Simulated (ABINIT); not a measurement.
Crystal: HfB.

```xyz
2
Lattice="0.0000 2.3100 2.3100 2.3100 0.0000 2.3100 2.3100 2.3100 0.0000" Properties=species:S:1:pos:R:3 pbc="T T T"
Hf    2.3100    2.3100    2.3100
B     0.0000    0.0000    0.0000
```

Base run:

- Program: ABINIT 10.8.3 (patched build)
- Functional: PBE
- Potentials or basis: JTH PAW PBE v2.0
- Cutoff: 517 eV
- k mesh: 10 × 10 × 10
- Occupations: fermi-dirac, width 0.05 eV
- Spin: spin-orbit coupling, no magnetisation

Its results: band gap on the k mesh none (metal or under the smearing width); pressure 30.2 GPa.

Task: The run is repeated on the same cell with these changes: spin from spin-orbit coupling, no magnetisation to no spin polarisation. What comes out?

Result: Band gap on the k mesh none (metal or under the smearing width); pressure 30.8 GPa.

Caveats: the pressure on the cell as given is tens of GPa.

Not every run made on this cell is shown here.

Wall-clock times with 2 atoms in the input: PBE band structure, 33 s; PBE band structure with spin-orbit coupling, 2.5 min. They ran on one thread of Arm Neoverse V1. The times give a sense of scale, and aren't a controlled comparison. The hosts were shared with other jobs.
